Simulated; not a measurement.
**ScCu: how the settings move a single-point run**

How sensitive is a single-point run of ScCu to its settings? A reference run comes first, then two runs with altered input.

Method: reference: DFT, PBE, all-electron LAPW, scalar-relativistic.

## 1. The structure to begin with

Symmetry: Pm-3m, No. 221, cubic system. Conventional cell: a = 3.256 Å, b = 3.256 Å, c = 3.256 Å, α = 90.00°, β = 90.00°, γ = 90.00°. Sc (site symmetry m-3m) is surrounded by 8 Cu at 2.82 Å. Around Cu (site symmetry m-3m) lie 8 Sc at 2.82 Å.

As a file:

```cif
data_structure
_symmetry_space_group_name_H-M 'P 1'
_symmetry_Int_Tables_number 1
_cell_length_a 3.2560
_cell_length_b 3.2560
_cell_length_c 3.2560
_cell_angle_alpha 90.000
_cell_angle_beta 90.000
_cell_angle_gamma 90.000
_cell_volume 34.52
loop_
_atom_site_label
_atom_site_type_symbol
_atom_site_fract_x
_atom_site_fract_y
_atom_site_fract_z
_atom_site_occupancy
Sc1 Sc 0.50000 0.50000 0.50000 1
Cu1 Cu 0.00000 0.00000 0.00000 1
```

## 2. Baseline

File input.yaml:

```yaml
crystal:
  lattice:
    - [3.256, 0.0, 0.0]
    - [0.0, 3.256, 0.0]
    - [0.0, 0.0, 3.256]
  atoms:
    - { symbol: Sc, position: [0.5, 0.5, 0.5] }
    - { symbol: Cu, position: [0.0, 0.0, 0.0] }
kpoints:
  mp_grid: { grid: [6, 6, 6] }
scf:
  occupations: { method: fermi_dirac, width: 0.05 }
hamiltonian:
  xc: pbe
  pseudopotentials: { kind: all_electron, lapw: { basis_error: 0.0005 } }
output:
  forces: true
  stress: true
  eigenvalues: true
```

Started as:

```sh
> dft run input.yaml --threads 1 --pin off --max-ram 2048MiB --backend cpu --events-out ev --progress --plain --runs-dir out
```

From the output:

```text
[...]
Basis set: ecut = 247.60374338495572 eV, 305 PW (Γ), exchange–correlation at level 2
[...]
k-points: 20 of 216
[...]
SCF iter   1: F=—  HF=-65832.798366 eV  |F-HF|=—  |Δ(HF+E_count)|=         —  Δρ=7.14e-2  dr2=2.78e0  ethr=9.27e-3  ⟨swp⟩=2.0  Hψ=2646  notcnv=0
preconditioner: auto → none  [metal: Δε(μ)=0.013 eV  Ē_g=3.634 eV  σ=0.050 eV  W_gap=0.06  n_scr=6 (ndim 8)  ℏωp=23.6 eV  f_vac=0.000  D(μ)=5.06/eV (n_scr^D=80)  sad-step TF]
SCF iter   2: F=—  HF=-65849.038633 eV  |F-HF|=—  |Δ(HF+E_count)|=    1.62e1  Δρ=7.42e-2  dr2=3.52e0  ethr=9.27e-3  ⟨swp⟩=3.0  Hψ=1383  notcnv=0
[...]
SCF iter  10: F=—  HF=-65830.405312 eV  |F-HF|=—  |Δ(HF+E_count)|=   1.56e-6  Δρ=5.96e-6  dr2=2.28e-8  ethr=6.48e-9  ⟨swp⟩=2.0  Hψ=1130  notcnv=0
SCF iter  11: F=-65830.405312 eV  HF=-65830.405312 eV  |F-HF|=3.64e-10  |Δ(HF+E_count)|=   2.49e-8  Δρ=2.76e-7  dr2=4.79e-11  ethr=7.60e-11  ⟨swp⟩=2.4  Hψ=1143  notcnv=0
[...]
SCF converged after 11 iterations
Free energy (F): -65830.405312 eV
[...]
E sigma→0 (E₀):  -65830.400562 eV
[...]
Fermi energy:    12.758729 eV
[...]
  P = ⅓ Tr σ = 0.3786 GPa (3.786 kbar)
[...]
```

Wall time 5.6 s (1 thread of AMD EPYC 7R43 (Zen 3), shared host); peak memory 0.31 GiB.

## 3. Variant: mixing.algorithm msr1, mixing.beta 0.05

input.yaml: that of step 2 with these lines changed.

```diff
@@ -12,2 +12,3 @@
   occupations: { method: fermi_dirac, width: 0.05 }
+  mixing: { algorithm: msr1, beta: 0.05 }
 hamiltonian:
```

Started as:

```sh
> dft run input.yaml --threads 1 --pin off --max-ram 2048MiB --backend cpu --events-out ev --progress --plain --runs-dir out
```

Log, shortened:

```text
LAPW: plane waves up to 8.062 Å⁻¹, error target 5.0e-4 eV per atom; small_component_spin mean_spin; Sc in spheres of 1.399 Å, 11 of its electrons in bands, Dirac shells []; Cu in spheres of 1.421 Å, 19 of its electrons in bands, Dirac shells []
[...]
Pseudopotentials: kind: all_electron
Pseudopotential: Sc, LAPW, valence charge 11, Koelling and Harmon's equation, gaussian nucleus
Pseudopotential: Cu, LAPW, valence charge 19, Koelling and Harmon's equation, gaussian nucleus
Functional definition: PBE
[...]
Crystal: 2 atoms, lattice volume = 34.519 Å³
Basis set: ecut = 247.60374338495572 eV, 305 PW (Γ), exchange–correlation at level 2
Bands: 19, of which v1, the nominal top of the filled ones, is band 15 counted from 1 (14 counted from 0)
Symmetry: 48 space group operations
Space group: Pm-3m (ITA 221), of the structure as read, at distance tolerance 3.3e-5 Å
k-points: 20 of 216
[...]
SCF iter   1: F=—  HF=-65832.798366 eV  |F-HF|=—  |Δ(HF+E_count)|=         —  Δρ=7.14e-2  dr2=2.78e0  ethr=9.27e-3  ⟨swp⟩=2.0  Hψ=2646  notcnv=0
[...]
SCF iter  11: F=-65830.405312 eV  HF=-65830.405312 eV  |F-HF|=1.91e-9  |Δ(HF+E_count)|=   4.10e-7  Δρ=6.82e-7  dr2=2.76e-10  ethr=8.33e-10  ⟨swp⟩=2.5  Hψ=1143  notcnv=0
[...]
SCF converged after 11 iterations
Free energy (F): -65830.405312 eV
[...]
E sigma→0 (E₀):  -65830.400562 eV
Entropy (-TS):   -0.009500 eV (-4.750 meV/atom)
Fermi energy:    12.758726 eV
[...]
--- Forces (eV/Å), atoms counted from 1 ---
  atom   1  Sc    -0.00000000    -0.00000000    -0.00000000
  atom   2  Cu    -0.00000000     0.00000000    -0.00000000
[...]
--- Stress (GPa, compression-positive) ---
        0.378769       0.000000       0.000000
        0.000000       0.378769       0.000000
        0.000000       0.000000       0.378769
  P = ⅓ Tr σ = 0.3788 GPa (3.788 kbar)
--- Band table (eV; the first three rows and the last of 20) ---
  k-point 0: bands = ["-100.1389", "-57.4984", "-57.4984", "-57.4984", "-36.8669", "-15.3822", "-15.3822", "-15.3822", "5.7120", "9.0177", "9.0177", "9.8771", "9.8771", "9.8771", "13.3611", "13.3611", "15.9891", "15.9891", "15.9891"]
[...]
```

Wall time 5.5 s (1 thread of AMD EPYC 7R43 (Zen 3), shared host); peak memory 0.3 GiB.

Energy and cycle count are those of the reference, so the change (mixing) left the result and the number of cycles as they were.

## 4. Changing settings: n_extra_bands 32

input.yaml: that of step 2 with these lines changed.

```diff
@@ -12,2 +12,3 @@
   occupations: { method: fermi_dirac, width: 0.05 }
+  n_extra_bands: 32
 hamiltonian:
```

Started as:

```sh
> dft run input.yaml --threads 1 --pin off --max-ram 2048MiB --backend cpu --events-out ev --progress --plain --runs-dir out
```

Log, shortened:

```text
LAPW: plane waves up to 8.062 Å⁻¹, error target 5.0e-4 eV per atom; small_component_spin mean_spin; Sc in spheres of 1.399 Å, 11 of its electrons in bands, Dirac shells []; Cu in spheres of 1.421 Å, 19 of its electrons in bands, Dirac shells []
scf.n_extra_bands = 32 over 15 filled bands (N_el = 30.0): the run solves 47 bands
[...]
[... 4 set-up lines as earlier in the session ...]
[...]
Crystal: 2 atoms, lattice volume = 34.519 Å³
Basis set: ecut = 247.60374338495572 eV, 305 PW (Γ), exchange–correlation at level 2
Bands: 47, of which v1, the nominal top of the filled ones, is band 15 counted from 1 (14 counted from 0)
[... 1 set-up line as earlier in the session ...]
[...]
SCF iter   1: F=—  HF=-65832.798540 eV  |F-HF|=—  |Δ(HF+E_count)|=         —  Δρ=7.14e-2  dr2=2.78e0  ethr=9.28e-3  ⟨swp⟩=2.0  Hψ=6302  notcnv=0
[...]
the basis was enlarged: its passes take 345.2 KiB over the memory plan, 1 of 1 planned eigensolver slots
[...]
SCF iter  11: F=-65830.405326 eV  HF=-65830.405326 eV  |F-HF|=6.84e-10  |Δ(HF+E_count)|=   2.62e-8  Δρ=3.37e-7  dr2=7.49e-11  ethr=7.90e-11  ⟨swp⟩=2.0  Hψ=2047  notcnv=0
[...]
SCF converged after 11 iterations
Free energy (F): -65830.405326 eV
[...]
E sigma→0 (E₀):  -65830.400576 eV
Entropy (-TS):   -0.009500 eV (-4.750 meV/atom)
Fermi energy:    12.758728 eV
[...]
--- Forces (eV/Å), atoms counted from 1 ---
  atom   1  Sc    -0.00000000     0.00000000     0.00000000
  atom   2  Cu    -0.00000000     0.00000000     0.00000000
[...]
--- Stress (GPa, compression-positive) ---
        0.378447       0.000000       0.000000
        0.000000       0.378447       0.000000
        0.000000       0.000000       0.378447
  P = ⅓ Tr σ = 0.3784 GPa (3.784 kbar)
--- Band table (eV; the first three rows and the last of 20) ---
[...]
```

Wall time 15 s (1 thread of AMD EPYC 7R43 (Zen 3), shared host); peak memory 0.35 GiB.

With the changed band count the energy agrees within 0.5 meV/atom. Cost: 15 s against 5.6 s.

## 5. All runs together

```tsv
run	ending	energy change	pressure (GPa)	gap (eV)	force (eV/Å)	cycles	time
reference	converged	0	0.4	0.00	0.00	11	5.6 s
1: mixing.algorithm msr1, mixing.beta 0.05	converged	0.0 meV/atom	0.4	0.00	0.00	11	5.5 s
2: n_extra_bands 32	converged	0.0 meV/atom	0.4	0.00	0.00	11	15 s
```

Residual by cycle in the longest SCF loop of each run; runs are numbered as in the table. The quantity is the density residual dr2, in eV.

```tsv
cycle	reference	run 1	run 2
1	2.78	2.78	2.78
2	3.52	0.192	3.52
3	1.94	0.0592	1.94
4	0.0917	0.0772	0.0921
5	0.00159	0.0517	0.00142
6	3.0e-4	0.022	2.8e-4
7	2.0e-4	0.0014	2.0e-4
8	2.0e-5	3.0e-4	2.0e-5
9	1.9e-6	2.9e-5	1.9e-6
10	2.3e-8	2.5e-7	2.4e-8
11	4.8e-11	2.8e-10	7.5e-11
```

What this shows: Of the converged runs whose energies compare with the reference's, none moves it noticeably. Of the variants the dearest is «n_extra_bands 32» (15 s), the cheapest «mixing.algorithm msr1, mixing.beta 0.05» (5.5 s), on a shared host.
